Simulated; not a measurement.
**SrO (Fm-3m): short molecular-dynamics run, by script**

How do the atoms of SrO (Fm-3m) move over a short run? The task is a short molecular-dynamics run, for SrO (Fm-3m).

The COD entry's cell or inner coordinates are ideal or old and differ from later refinements, so a difference from it is no clean test against experiment.

All numbers are computed with an electronic-structure code, driven from Python. Level of theory: DFT PBE, plane waves, PAW.

### Step 1. The system

Symmetry: Fm-3m, No. 225, cubic system. The conventional cell has a = 5.133 Å, b = 5.133 Å, c = 5.133 Å, α = 90.00°, β = 90.00°, γ = 90.00°. Around Sr (site symmetry m-3m) lie 6 O at 2.57 Å. O (site symmetry m-3m) is surrounded by 6 Sr at 2.57 Å.

The script holds or builds the structure itself.

### Step 2. Script

Contents of run_md.py:

```python
'''Short molecular dynamics of SrO.'''

import warnings

import dft as az
from ase import Atoms
from ase.neighborlist import neighbor_list
import matplotlib.pyplot as plt
import numpy as np


def main() -> None:
    warnings.simplefilter('ignore', az.DeckWarning)

    cell = (
        az.Lattice.of([0.0, 2.5663, 2.5663], [2.5663, 0.0, 2.5663], [2.5663, 2.5663, 0.0])
        .atom('Sr', [0.5, 0.5, 0.5])
        .atom('O', [0.0, 0.0, 0.0])
    )

    # a small cell and a short run: a test of the set-up, no statistics
    base = (
        cell.supercell(2, 2, 1).calculation()
        .functional(az.Functional.PBE)
        .kpoints(3, center='gamma')
        .occupations('fermi_dirac', width=0.02)
        .pseudopotentials('paw')
        .md('langevin', timestep=2.0, steps=15, temperature=1200, friction=0.005, initial_velocities='maxwell_boltzmann', seed=17)
    )
    steps = []


    def collect(event):
        if event['event'] == 'md_step':
            steps.append(event['data'])


    done = base.session().plan().execute(on_event=collect)
    report = done.report

    for s in steps[::2]:
        print('%3d %7.1f fs  total %.4f eV  T %6.1f K' % (s['step'], s['time_fs'], s['lagrangian_ev'] + s['e_kin_ev'], s['temperature_k']))

    temperature = np.array([s['temperature_k'] for s in steps])
    print(f'mean temperature of the second half {temperature[len(steps) // 2 :].mean():.1f} K')

    time = [s['time_fs'] for s in steps]
    fig, ax = plt.subplots(figsize=(5, 3))
    ax.plot(time, [s['lagrangian_ev'] - steps[0]['lagrangian_ev'] for s in steps], label='potential')
    ax.plot(time, [s['e_kin_ev'] for s in steps], label='kinetic')
    ax.set(xlabel='time (fs)', ylabel='energy (eV)')
    ax.legend()
    fig.tight_layout()
    fig.savefig('md.png', dpi=100)

    symbols = [site.symbol for site in done.lattice.sites]
    pairs = np.concatenate([neighbor_list('d', Atoms(symbols, positions=s['positions_ang'], cell=done.lattice.cell_ang, pbc=True), 4.5) for s in steps[len(steps) // 2 :]])
    counts, edges = np.histogram(pairs, bins=np.arange(0.5, 4.51, 0.25))
    for low, count in zip(edges, counts / (len(symbols) * len(steps[len(steps) // 2 :]))):
        print(f'{low:4.2f}-{low + 0.25:4.2f} A  {count:6.2f} neighbours an atom')

    with open('trajectory.xyz', 'w') as handle:
        for s in steps[::5]:
            handle.write(f'{len(s["positions_ang"])}\nt = {s["time_fs"]} fs\n')
            for site, xyz in zip(done.lattice.sites, s['positions_ang']):
                handle.write('{} {:.4f} {:.4f} {:.4f}\n'.format(site.symbol, *xyz))


if __name__ == '__main__':
    main()
```

### Step 3. The calls as engine input

The package turns the script's settings into the engine's input:

```yaml
crystal:
  lattice:
    - [0.0, 2.5663, 2.5663]
    - [2.5663, 0.0, 2.5663]
    - [2.5663, 2.5663, 0.0]
  atoms:
    - { symbol: Sr, position: [0.5, 0.5, 0.5] }
    - { symbol: O, position: [0.0, 0.0, 0.0] }
  supercell: [2, 2, 1]
kpoints:
  mp_grid:
    grid: [3, 3, 3]
    shift: [0.0, 0.0, 0.0]
hamiltonian:
  xc: pbe
  pseudopotentials:
    kind: paw
scf:
  occupations:
    method: fermi_dirac
    width: 0.02
md:
  timestep: 2.0
  n_steps: 15
  ensemble: nvt_langevin
  temperature: 1200.0
  friction: 0.005
  initial_velocities: maxwell_boltzmann
  seed: 17
```

### Step 4. The run

Launch:

```sh
$ python run_md.py
```

Standard output:

```text
  0     0.0 fs  total -16457.3674 eV  T 1050.0 K
  2     4.0 fs  total -16457.2429 eV  T 1131.7 K
  4     8.0 fs  total -16457.2506 eV  T 1015.6 K
  6    12.0 fs  total -16457.2651 eV  T  851.9 K
  8    16.0 fs  total -16457.1920 eV  T  754.3 K
 10    20.0 fs  total -16457.1632 eV  T  614.5 K
 12    24.0 fs  total -16457.0225 eV  T  589.8 K
 14    28.0 fs  total -16457.0228 eV  T  459.8 K
mean temperature of the second half 580.6 K
0.50-0.75 A    0.00 neighbours an atom
0.75-1.00 A    0.00 neighbours an atom
1.00-1.25 A    0.00 neighbours an atom
1.25-1.50 A    0.00 neighbours an atom
1.50-1.75 A    0.00 neighbours an atom
1.75-2.00 A    0.00 neighbours an atom
2.00-2.25 A    0.00 neighbours an atom
2.25-2.50 A    1.56 neighbours an atom
2.50-2.75 A    4.09 neighbours an atom
2.75-3.00 A    0.34 neighbours an atom
3.00-3.25 A    0.00 neighbours an atom
3.25-3.50 A    1.94 neighbours an atom
3.50-3.75 A    7.34 neighbours an atom
3.75-4.00 A    2.72 neighbours an atom
4.00-4.25 A    0.72 neighbours an atom
4.25-4.50 A    4.53 neighbours an atom
```

Wall time 1.8 min (1 thread of Arm Neoverse V1, shared host); peak memory 0.52 GiB.

File trajectory.xyz afterwards:

```xyz
8
t = 0.0 fs
Sr 2.5663 2.5663 2.5663
O 0.0000 0.0000 0.0000
Sr 5.1326 2.5663 5.1326
O 2.5663 0.0000 2.5663
Sr 2.5663 5.1326 5.1326
O 0.0000 2.5663 2.5663
Sr 5.1326 5.1326 7.6989
O 2.5663 2.5663 5.1326
8
t = 10.0 fs
Sr 2.5907 2.5230 2.5560
O 0.0455 -0.0339 -0.0775
Sr 5.1847 2.5445 5.1134
O 2.4990 -0.0943 2.5720
Sr 2.5556 5.1670 5.2020
O -0.0553 2.5986 2.5026
Sr 5.0816 5.1844 7.6990
O 2.5656 2.5117 5.1704
8
t = 20.0 fs
Sr 2.6044 2.4891 2.5633
O 0.0708 -0.0877 -0.0825
Sr 5.2388 2.5249 5.1040
O 2.4408 -0.1688 2.5924
Sr 2.5627 5.1992 5.2670
O -0.0941 2.6311 2.4334
Sr 5.0387 5.2130 7.6962
O 2.5410 2.4869 5.1628
8
t = 30.0 fs
Sr 2.6018 2.4709 2.5819
O 0.0509 -0.1368 -0.0297
Sr 5.2819 2.5103 5.0973
O 2.3707 -0.1887 2.6330
Sr 2.5874 5.2195 5.3191
O -0.0925 2.6365 2.3846
Sr 5.0077 5.2348 7.6964
O 2.4794 2.4782 5.1407
```

### Step 5. What the script built

The run starts from these 8 atoms:

```xyz
8
Lattice="0.000 5.133 5.133 5.133 0.000 5.133 2.566 2.566 0.000" Properties=species:S:1:pos:R:3 pbc="T T T"
Sr    2.566    2.566    2.566
O     0.000    0.000    0.000
Sr    5.133    2.566    5.133
O     2.566    0.000    2.566
Sr    2.566    5.133    5.133
O     0.000    2.566    2.566
Sr    5.133    5.133    7.699
O     2.566    2.566    5.133
```

### Step 6. Size and end state of the run

The report of the run holds:

```csv
item,value
SCF cycles in all,109
k-points solved,14
plane waves,2601
bands,40
valence electrons,64
free energy (eV),-16457.45962
Fermi level (eV),9.906
"lowest empty less highest filled level on the mesh, by band count (eV)",3.094
```

### Step 7. What the atoms did

Step by step:

```csv
time (fs),T (K),change of potential energy (meV/atom),mean square move (Å²)
0.0,1050,0.0,0.0000
2.0,1118,1.3,0.0003
4.0,1132,5.0,0.0011
6.0,1141,11.1,0.0025
8.0,1016,19.0,0.0044
10.0,874,28.3,0.0066
12.0,852,38.4,0.0091
14.0,783,49.1,0.0118
16.0,754,60.1,0.0148
18.0,658,71.1,0.0178
20.0,614,81.8,0.0206
22.0,649,92.3,0.0234
24.0,590,102.6,0.0263
26.0,505,112.0,0.0292
28.0,460,119.4,0.0319
30.0,415,124.2,0.0341
```

Positions (Å) and forces (eV/Å) at 30.0 fs:

```xyz
8
Lattice="0.000 5.133 5.133 5.133 0.000 5.133 2.566 2.566 0.000" Properties=species:S:1:pos:R:3:forces:R:3 pbc="T T T"
Sr    2.602    2.471    2.582   -1.806    1.402    0.759
O     0.051   -0.137   -0.030   -0.035    0.668    0.305
Sr    5.282    2.510    5.097   -1.120    0.613    1.060
O     2.371   -0.189    2.633    0.650    1.466   -0.244
Sr    2.587    5.219    5.319    0.278   -1.276   -1.787
O    -0.093    2.637    2.385    0.220   -0.552    0.545
Sr    5.008    5.235    7.696    1.638   -2.477   -0.353
O     2.479    2.478    5.141    0.176    0.156   -0.285
```

### Step 8. Outcome

| quantity | value |
| --- | --- |
| free energy | -16457.4596 eV (of the supercell) |
| length of the run | 15 steps, 30 fs |
| mean temperature, second half | 581 K |
| farthest move | 0.27 Å |

**Reading.** The temperature swings between 415 and 1141 K, with a mean of 581 K in the second half; from a start near a minimum about half of the kinetic energy passes into potential energy. 30 fs show the first vibrations only, not equilibrium. Reading the output:
- Of the deposited cell: the entry's cell lengths or inner coordinates differ somewhat from later room-temperature determinations.
- A small cell, a coarse mesh and a very short run: it shows the set-up and gives no equilibrium averages.
